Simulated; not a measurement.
# GaAs: O on a As site

What does O on a As site do to the electrons of GaAs? The defect is relaxed in a supercell and its densities are compared with the perfect crystal's.

Method: DFT PBE, scalar-relativistic, plane waves, PAW.

### Step 1. The starting structure

Symmetry: F-43m, No. 216, cubic system. Conventional cell: a = 5.654 Å, b = 5.654 Å, c = 5.654 Å, α = 90.00°, β = 90.00°, γ = 90.00°. Ga (site symmetry -43m) has 4 As at 2.45 Å as nearest neighbours. As (site symmetry -43m) has 4 Ga at 2.45 Å as nearest neighbours.

As a file:

```xyz
54
Lattice="0.0000 8.4805 8.4805 8.4805 0.0000 8.4805 8.4805 8.4805 0.0000" Properties=species:S:1:pos:R:3 pbc="T T T"
Ga    0.0000    0.0000    0.0000
Ga    2.8268    2.8268    0.0000
Ga    5.6537    5.6537    0.0000
Ga    2.8268    0.0000    2.8268
Ga    5.6537    2.8268    2.8268
Ga    8.4805    5.6537    2.8268
Ga    5.6537    0.0000    5.6537
Ga    8.4805    2.8268    5.6537
Ga   11.3074    5.6537    5.6537
Ga    0.0000    2.8268    2.8268
Ga    2.8268    5.6537    2.8268
Ga    5.6537    8.4805    2.8268
Ga    2.8268    2.8268    5.6537
Ga    5.6537    5.6537    5.6537
Ga    8.4805    8.4805    5.6537
Ga    5.6537    2.8268    8.4805
Ga    8.4805    5.6537    8.4805
Ga   11.3074    8.4805    8.4805
Ga    0.0000    5.6537    5.6537
Ga    2.8268    8.4805    5.6537
Ga    5.6537   11.3074    5.6537
Ga    2.8268    5.6537    8.4805
Ga    5.6537    8.4805    8.4805
Ga    8.4805   11.3074    8.4805
Ga    5.6537    5.6537   11.3074
Ga    8.4805    8.4805   11.3074
Ga   11.3074   11.3074   11.3074
As    1.4134    1.4134    1.4134
As    4.2403    4.2403    1.4134
As    7.0671    7.0671    1.4134
As    4.2403    1.4134    4.2403
As    7.0671    4.2403    4.2403
As    9.8940    7.0671    4.2403
As    7.0671    1.4134    7.0671
As    9.8940    4.2403    7.0671
As   12.7208    7.0671    7.0671
As    1.4134    4.2403    4.2403
As    4.2403    7.0671    4.2403
As    7.0671    9.8940    4.2403
As    4.2403    4.2403    7.0671
As    7.0671    7.0671    7.0671
As    9.8940    9.8940    7.0671
As    7.0671    4.2403    9.8940
As    9.8940    7.0671    9.8940
As   12.7208    9.8940    9.8940
As    1.4134    7.0671    7.0671
As    4.2403    9.8940    7.0671
As    7.0671   12.7208    7.0671
As    4.2403    7.0671    9.8940
As    7.0671    9.8940    9.8940
As    9.8940   12.7208    9.8940
As    7.0671    7.0671   12.7208
As    9.8940    9.8940   12.7208
As   12.7208   12.7208   12.7208
```

The runs take a perfect supercell of 54 atoms; the defect goes to fractional position (0.083, 0.083, 0.083).

### Step 2. The perfect supercell

input.yaml reads:

```yaml
crystal:
  lattice:
    - [0.0, 8.48055, 8.48055]
    - [8.48055, 0.0, 8.48055]
    - [8.48055, 8.48055, 0.0]
  atoms:
    - { symbol: Ga, position: [0.0, 0.0, 0.0] }
    - { symbol: Ga, position: [0.0, 0.0, 0.333333] }
    - { symbol: Ga, position: [0.0, 0.0, 0.666667] }
    - { symbol: Ga, position: [0.0, 0.333333, 0.0] }
    - { symbol: Ga, position: [0.0, 0.333333, 0.333333] }
    - { symbol: Ga, position: [0.0, 0.333333, 0.666667] }
    - { symbol: Ga, position: [0.0, 0.666667, 0.0] }
    - { symbol: Ga, position: [0.0, 0.666667, 0.333333] }
    - { symbol: Ga, position: [0.0, 0.666667, 0.666667] }
    - { symbol: Ga, position: [0.333333, 0.0, 0.0] }
    - { symbol: Ga, position: [0.333333, 0.0, 0.333333] }
    - { symbol: Ga, position: [0.333333, 0.0, 0.666667] }
    - { symbol: Ga, position: [0.333333, 0.333333, 0.0] }
    - { symbol: Ga, position: [0.333333, 0.333333, 0.333333] }
    - { symbol: Ga, position: [0.333333, 0.333333, 0.666667] }
    - { symbol: Ga, position: [0.333333, 0.666667, 0.0] }
    - { symbol: Ga, position: [0.333333, 0.666667, 0.333333] }
    - { symbol: Ga, position: [0.333333, 0.666667, 0.666667] }
    - { symbol: Ga, position: [0.666667, 0.0, 0.0] }
    - { symbol: Ga, position: [0.666667, 0.0, 0.333333] }
    - { symbol: Ga, position: [0.666667, 0.0, 0.666667] }
    - { symbol: Ga, position: [0.666667, 0.333333, 0.0] }
    - { symbol: Ga, position: [0.666667, 0.333333, 0.333333] }
    - { symbol: Ga, position: [0.666667, 0.333333, 0.666667] }
    - { symbol: Ga, position: [0.666667, 0.666667, 0.0] }
    - { symbol: Ga, position: [0.666667, 0.666667, 0.333333] }
    - { symbol: Ga, position: [0.666667, 0.666667, 0.666667] }
    - { symbol: As, position: [0.083333, 0.083333, 0.083333] }
    - { symbol: As, position: [0.083333, 0.083333, 0.416667] }
    - { symbol: As, position: [0.083333, 0.083333, 0.75] }
    - { symbol: As, position: [0.083333, 0.416667, 0.083333] }
    - { symbol: As, position: [0.083333, 0.416667, 0.416667] }
    - { symbol: As, position: [0.083333, 0.416667, 0.75] }
    - { symbol: As, position: [0.083333, 0.75, 0.083333] }
    - { symbol: As, position: [0.083333, 0.75, 0.416667] }
    - { symbol: As, position: [0.083333, 0.75, 0.75] }
    - { symbol: As, position: [0.416667, 0.083333, 0.083333] }
    - { symbol: As, position: [0.416667, 0.083333, 0.416667] }
    - { symbol: As, position: [0.416667, 0.083333, 0.75] }
    - { symbol: As, position: [0.416667, 0.416667, 0.083333] }
    - { symbol: As, position: [0.416667, 0.416667, 0.416667] }
    - { symbol: As, position: [0.416667, 0.416667, 0.75] }
    - { symbol: As, position: [0.416667, 0.75, 0.083333] }
    - { symbol: As, position: [0.416667, 0.75, 0.416667] }
    - { symbol: As, position: [0.416667, 0.75, 0.75] }
    - { symbol: As, position: [0.75, 0.083333, 0.083333] }
    - { symbol: As, position: [0.75, 0.083333, 0.416667] }
    - { symbol: As, position: [0.75, 0.083333, 0.75] }
    - { symbol: As, position: [0.75, 0.416667, 0.083333] }
    - { symbol: As, position: [0.75, 0.416667, 0.416667] }
    - { symbol: As, position: [0.75, 0.416667, 0.75] }
    - { symbol: As, position: [0.75, 0.75, 0.083333] }
    - { symbol: As, position: [0.75, 0.75, 0.416667] }
    - { symbol: As, position: [0.75, 0.75, 0.75] }
basis:
  ecutwfc: 420
  fft_grid_basis: typed
kpoints:
  mp_grid: { grid: [1, 1, 1] }
hamiltonian:
  xc: pbe
  pseudopotentials: { kind: paw }
scf:
  occupations: { method: gaussian, width: 0.05 }
output:
  forces: true
  stress: false
  eigenvalues: true
  bader: false
  write_density: true
  volumetric_format: npy
```

On the command line:

```
dft run input.yaml --threads 8 --pin off --max-ram 16384MiB --backend cpu --events-out ev --progress --plain --runs-dir out
```

Output (excerpt; [...] marks lines left out):

```text
Warning: the atoms were moved onto the symmetric positions of the space group found under crystal.symmetry.tolerance 1.0e-5 (fractional; no operation is sought that the atoms, as they stand in a round, miss by more than twice it, and no atom is moved by as much as it), and the run uses [...]
Warning: RAYON_NUM_THREADS=8 ignored (pool sized by the plan → 8); use --threads N
[...]
Pseudopotentials: kind: paw
Pseudopotential: Ga, paw, valence charge 13, recommended cutoff 420 eV (normal), Ga.paw
Pseudopotential: As, paw, valence charge 15, recommended cutoff 420 eV (normal), As.paw
Functional definition: PBE
[...]
Crystal: 54 atoms, lattice volume = 1219.838 Å³
Basis set: ecut = 420 eV, 23829 PW (Γ), exchange–correlation on 162×162×162 points (8 copies of the dense FFT grid, shifted against one another)
[...]
k-points: 1
[...]
SCF iter   1: F=—  HF=-233260.003263 eV  |F-HF|=—  |Δ(HF+E_count)|=         —  Δρ=5.14e-3  dr2=3.65e-1  ethr=1.77e-3  ⟨swp⟩=5.0  Hψ=1490  notcnv=0  defer=27
[...]
SCF iter   9: F=-233259.910695 eV  HF=-233259.910695 eV  |F-HF|=5.23e-8  |Δ(HF+E_count)|=   3.62e-7  Δρ=2.11e-6  dr2=2.84e-8  ethr=1.32e-11  ⟨swp⟩=10.0  Hψ=1856  notcnv=0
[...]
SCF converged after 9 iterations
Free energy (F): -233259.910695 eV
[...]
E sigma→0 (E₀):  -233259.910695 eV
Fermi energy:    8.551590 eV
[...]
--- Forces (eV/Å), atoms counted from 1 ---
  atom   1  Ga    -0.00000000    -0.00000000     0.00000000
  atom   2  Ga    -0.00000000    -0.00000000     0.00000000
  atom   3  Ga    -0.00000000    -0.00000000     0.00000000
  atom   4  Ga    -0.00000000    -0.00000000     0.00000000
  atom   5  Ga    -0.00000000    -0.00000000     0.00000000
  atom   6  Ga    -0.00000000    -0.00000000    -0.00000000
  atom   7  Ga    -0.00000000    -0.00000000    -0.00000000
  atom   8  Ga    -0.00000000    -0.00000000    -0.00000000
[...]
--- Band table (eV) ---
[...]
```

Wall time 14 s (8 threads of Intel Xeon Platinum 8259CL at 2.50GHz (Skylake/Cascade Lake), shared host); peak memory 1.9 GiB.

### Step 3. Relaxing the defect cell

Atoms within 3.2 Å of the site are nudged at random by about 0.03 Å and given small starting moments, so that symmetry and spin can break.

input.yaml, as its differences from that of step 2:

```diff
@@ -6,6 +6,6 @@
   atoms:
-    - { symbol: Ga, position: [0.0, 0.0, 0.0] }
-    - { symbol: Ga, position: [0.0, 0.0, 0.333333] }
+    - { symbol: Ga, position: [0.0019117743, -0.0009986117, -0.0004813822], spin: 0.5 }
+    - { symbol: Ga, position: [0.0011769526, 0.000351369, 0.3294934624], spin: 0.5 }
     - { symbol: Ga, position: [0.0, 0.0, 0.666667] }
-    - { symbol: Ga, position: [0.0, 0.333333, 0.0] }
+    - { symbol: Ga, position: [-0.0011544196, 0.3360483227, -5.41593e-05], spin: 0.5 }
     - { symbol: Ga, position: [0.0, 0.333333, 0.333333] }
@@ -15,3 +15,3 @@
     - { symbol: Ga, position: [0.0, 0.666667, 0.666667] }
-    - { symbol: Ga, position: [0.333333, 0.0, 0.0] }
+    - { symbol: Ga, position: [0.3312170203, -3.96629e-05, -0.0005130785], spin: 0.5 }
     - { symbol: Ga, position: [0.333333, 0.0, 0.333333] }
@@ -33,3 +33,3 @@
     - { symbol: Ga, position: [0.666667, 0.666667, 0.666667] }
-    - { symbol: As, position: [0.083333, 0.083333, 0.083333] }
+    - { symbol: O, position: [0.0844634948, 0.0849024063, 0.0817379012], spin: 0.5 }
     - { symbol: As, position: [0.083333, 0.083333, 0.416667] }
@@ -60,2 +60,4 @@
     - { symbol: As, position: [0.75, 0.75, 0.75] }
+magnetization:
+  spin_polarized: true
 basis:
@@ -73,5 +75,10 @@
   stress: false
-  eigenvalues: true
+  eigenvalues: false
   bader: false
-  write_density: true
+  write_density: false
   volumetric_format: npy
+  populations: true
+relax:
+  adjacent_minimum: "off"
+  max_steps: 25
+  f_tol: 0.05
```

On the command line:

```
dft run input.yaml --threads 8 --pin off --max-ram 16384MiB --backend cpu --events-out ev --progress --plain --runs-dir out
```

Output:

```text
settings of this run that can trade accuracy for cost: output.eigenvalues: false. Do not mix this run's numbers with those of runs without the same settings; the input reference describes each key
Warning: RAYON_NUM_THREADS=8 ignored (pool sized by the plan → 8); use --threads N
Engine: dft, x86_64-unknown-linux-gnu
Pseudopotentials: kind: paw
Pseudopotential: Ga, paw, valence charge 13, recommended cutoff 420 eV (normal), Ga.paw
Pseudopotential: O, paw, valence charge 6, recommended cutoff 420 eV (normal), O.paw
Pseudopotential: As, paw, valence charge 15, recommended cutoff 420 eV (normal), As.paw
Functional definition: PBE
  parameter kappa = 0.804
  parameter beta = 0.06672455060314922
  exchange = pbe_x(kappa = kappa, mu = beta*pi^2/3)
  correlation = pbe_c(beta = beta)
Crystal: 54 atoms, lattice volume = 1219.838 Å³
Basis set: ecut = 420 eV, 23829 PW (Γ), exchange–correlation on 162×162×162 points (8 copies of the dense FFT grid, shifted against one another)
Bands: 450, of which v1, the nominal top of the filled ones, is band 374 counted from 1 (373 counted from 0)
Symmetry: 1 space group operations
Space group: P1 (ITA 1), of the structure as read, at distance tolerance 1.1e-4 Å
Magnetic group: BNS 1.1 (UNI 1), of the structure as read, at distance tolerance 1.1e-4 Å
k-points: 1
Non-local potential: Ga, projectors of the file, l = 0: 2, l = 1: 2, l = 2: 3, l = 3: 1
Non-local potential: O, projectors of the file, l = 0: 2, l = 1: 2, l = 2: 1
Non-local potential: As, projectors of the file, l = 0: 2, l = 1: 2, l = 2: 3, l = 3: 1
PAW form: soft (Blöchl's): semilocal exchange-correlation on the pseudo side does not see the compensation charge
PAW one-centre angular grid: Ga, 590 points (default); XC on 64 Gauss nodes
PAW one-centre angular grid: O, 110 points (default); XC on 64 Gauss nodes
PAW one-centre angular grid: As, 590 points (default); XC on 64 Gauss nodes
Initial density: superposition of atomic densities (chi_scale 0.1, normalization cell, long waves kept (reshape's long-wave potential 0.56 eV rms))
Starting moments: Σ|m| = 2.5 μB on 5 of 54 sites
Initial wavefunctions: pseudopotential atomic-orbital guess
Functional: x = pbe(κ = 0.804, μ = 0.2195149727645171), c = pbe(β = 0.06672455060314922)
SCF iter   1: F=—  HF=-228988.358704 eV  |F-HF|=—  |Δ(HF+E_count)|=         —  Δρ=5.18e-2 (↑5.18e-2 ↓4.52e-2)  dr2=3.03e2  dr2_m=2.22e0  M=0.554 μB ∫|m|=0.623 μB  β_m=0.30  ethr=3.10e-3  ⟨swp⟩=6.0  Hψ=3482  notcnv=0
preconditioner: auto → Kerker (q_TF=auto, 2.514 Å⁻¹)  [metal: Δε(μ)=0.005 eV  Ē_g=14.233 eV  σ=0.050 eV  W_gap=0.06  n_scr=330 (ndim 8)  ℏωp=23.5 eV  f_vac=0.002  D(μ)=91.62/eV (n_scr^D=1036)]
spin=Collinear: Kerker preconditioning applied to the charge; magnetization (m = ρ↑ − ρ↓) channel mixes plain (no charge-response kernel on spin).
SCF iter   2: F=—  HF=-228977.197049 eV  |F-HF|=—  |Δ(HF+E_count)|=    1.12e1  Δρ=2.82e-2 (↑2.42e-2 ↓2.82e-2)  dr2=3.42e1  dr2_m=1.08e0  M=0.341 μB ∫|m|=0.443 μB  β_m=0.30  ethr=3.10e-3  ⟨swp⟩=3.0  Hψ=2006  notcnv=0  defer=103
SCF iter   3: F=—  HF=-228973.374492 eV  |F-HF|=—  |Δ(HF+E_count)|=    3.82e0  Δρ=1.71e-2 (↑1.54e-2 ↓1.71e-2)  dr2=1.73e1  dr2_m=5.30e-1  M=0.308 μB ∫|m|=0.398 μB  β_m=0.30  ethr=3.10e-3  ⟨swp⟩=2.0  Hψ=1526  notcnv=0  defer=124
SCF iter   4: F=—  HF=-228971.836168 eV  |F-HF|=—  |Δ(HF+E_count)|=    1.54e0  Δρ=1.92e-2 (↑1.71e-2 ↓1.92e-2)  dr2=2.53e1  dr2_m=2.70e-1  M=0.977 μB ∫|m|=0.983 μB  β_m=0.30  ethr=2.32e-3  ⟨swp⟩=3.0  Hψ=1180  notcnv=0  defer=130
SCF iter   5: F=—  HF=-228970.031936 eV  |F-HF|=—  |Δ(HF+E_count)|=    1.80e0  Δρ=6.10e-3 (↑5.24e-3 ↓6.10e-3)  dr2=1.90e0  dr2_m=1.57e-1  M=0.424 μB ∫|m|=0.485 μB  β_m=0.30  ethr=2.32e-3  ⟨swp⟩=2.5  Hψ=1444  notcnv=0  defer=136
SCF iter   6: F=—  HF=-228969.958044 eV  |F-HF|=—  |Δ(HF+E_count)|=   7.39e-2  Δρ=4.83e-3 (↑4.83e-3 ↓3.43e-3)  dr2=1.36e0  dr2_m=7.88e-2  M=0.453 μB ∫|m|=0.509 μB  β_m=0.30  ethr=2.54e-4  ⟨swp⟩=2.0  Hψ=1404  notcnv=0  defer=136
[... 130 lines left out ...]
    - { symbol: O, position: [0.08333799863018114, 0.08344954292863573, 0.08318064186945132] }
    - { symbol: As, position: [0.08212012341378057, 0.0821853357527055, 0.412021126938085] }
    - { symbol: As, position: [0.08212019916893691, 0.0821704744217258, 0.7568737213638599] }
    - { symbol: As, position: [0.08210235997580784, 0.41222375748828355, 0.08198967405370128] }
    - { symbol: As, position: [0.08309639283299344, 0.41680516226483244, 0.41665787195088566] }
    - { symbol: As, position: [0.08210848481560298, 0.4121857955608589, 0.7569050665596723] }
    - { symbol: As, position: [0.08212578155994277, 0.7570394782622782, 0.08198026317545093] }
    - { symbol: As, position: [0.08213257219665504, 0.7570195410979115, 0.41202735093614296] }
    - { symbol: As, position: [0.08280877371831424, 0.7502387838368754, 0.7500721845436233] }
    - { symbol: As, position: [0.41215280044545016, 0.08218701940171652, 0.08199143750007326] }
    - { symbol: As, position: [0.4167715041960038, 0.08314612303453778, 0.4166377489672613] }
    - { symbol: As, position: [0.4121601604990492, 0.0821745213241934, 0.7568520777145902] }
    - { symbol: As, position: [0.41676019491536653, 0.4168196535314349, 0.08297459546562574] }
    - { symbol: As, position: [0.41675864343564095, 0.41681334242004864, 0.41665500673919464] }
    - { symbol: As, position: [0.4161667328188307, 0.41619372481911737, 0.7504216601848717] }
    - { symbol: As, position: [0.4121681705242183, 0.7570314467373901, 0.08198323173703881] }
    - { symbol: As, position: [0.4161492971507921, 0.7505977880389627, 0.4160312460159157] }
    - { symbol: As, position: [0.41615835381931354, 0.7505962627727284, 0.7504099254700776] }
    - { symbol: As, position: [0.757009970335652, 0.0821764881699415, 0.08199249590679558] }
    - { symbol: As, position: [0.7570048741970571, 0.0821762192918799, 0.41201361890483523] }
    - { symbol: As, position: [0.7502052087849714, 0.08285885076578237, 0.7500693430677714] }
    - { symbol: As, position: [0.7569867974112702, 0.4122196063077189, 0.08199655110888149] }
    - { symbol: As, position: [0.750539942000586, 0.4162135591790272, 0.41602020175763665] }
    - { symbol: As, position: [0.7505347159728184, 0.41620189214236625, 0.7504310072353462] }
    - { symbol: As, position: [0.7501827749334748, 0.7502668180154912, 0.08268340180783573] }
    - { symbol: As, position: [0.7505470520489981, 0.7505947746513066, 0.4160277298610968] }
    - { symbol: As, position: [0.750201810337596, 0.7502459600125846, 0.7500690862336662] }
--- Löwdin populations: 54 sites ---
  site symbol       q [e]    m [muB]
     0     Ga     12.7579     0.0000
     1     Ga     12.7581     0.0000
     2     Ga     12.9176    -0.0000
     3     Ga     12.7576     0.0000
     4     Ga     12.8950    -0.0000
     5     Ga     12.8950    -0.0000
     6     Ga     12.9175    -0.0000
     7     Ga     12.8950    -0.0000
     8     Ga     12.9176    -0.0000
     9     Ga     12.7580     0.0000
    10     Ga     12.8950    -0.0000
    11     Ga     12.8950    -0.0000
    12     Ga     12.8950    -0.0000
    13     Ga     12.8856     0.0000
    14     Ga     12.8950    -0.0000
    15     Ga     12.8950    -0.0000
    16     Ga     12.8950    -0.0000
    17     Ga     12.8918    -0.0000
    18     Ga     12.9175    -0.0000
    19     Ga     12.8950    -0.0000
    20     Ga     12.9176    -0.0000
    21     Ga     12.8950    -0.0000
    22     Ga     12.8950    -0.0000
    23     Ga     12.8918    -0.0000
    24     Ga     12.9175    -0.0000
    25     Ga     12.8918    -0.0000
    26     Ga     12.8918    -0.0000
    27      O      6.6260    -0.0000
    28     As     15.0619     0.0000
    29     As     15.0619     0.0000
    30     As     15.0620     0.0000
    31     As     15.0621     0.0000
    32     As     15.0619     0.0000
    33     As     15.0619     0.0000
    34     As     15.0619     0.0000
    35     As     15.0522     0.0000
    36     As     15.0619     0.0000
    37     As     15.0621     0.0000
    38     As     15.0618     0.0000
    39     As     15.0621     0.0000
    40     As     15.0621     0.0000
    41     As     15.0617     0.0000
    42     As     15.0619     0.0000
    43     As     15.0617     0.0000
    44     As     15.0617     0.0000
    45     As     15.0619     0.0000
    46     As     15.0618     0.0000
    47     As     15.0522     0.0000
    48     As     15.0619     0.0000
    49     As     15.0617     0.0000
    50     As     15.0617     0.0000
    51     As     15.0523     0.0000
    52     As     15.0617     0.0000
    53     As     15.0522     0.0000
  spilling = 0.001438 (of n_electrons = 747.000000)
settings of this run that can trade accuracy for cost: output.eigenvalues: false. Do not mix this run's numbers with those of runs without the same settings; the input reference describes each key
```

Run time: 64 s. Hardware: 8 threads of Intel Xeon Platinum 8259CL at 2.50GHz (Skylake/Cascade Lake), shared host; peak memory 3.2 GiB.

```tsv
step	energy from step 1 (eV)	largest force component (eV/Å)
1	0.000	1.145
2	-1.147	0.600
3	-1.236	0.505
4	-1.396	0.093
5	-1.401	0.013
```

(Continued in part 2 of 3.)
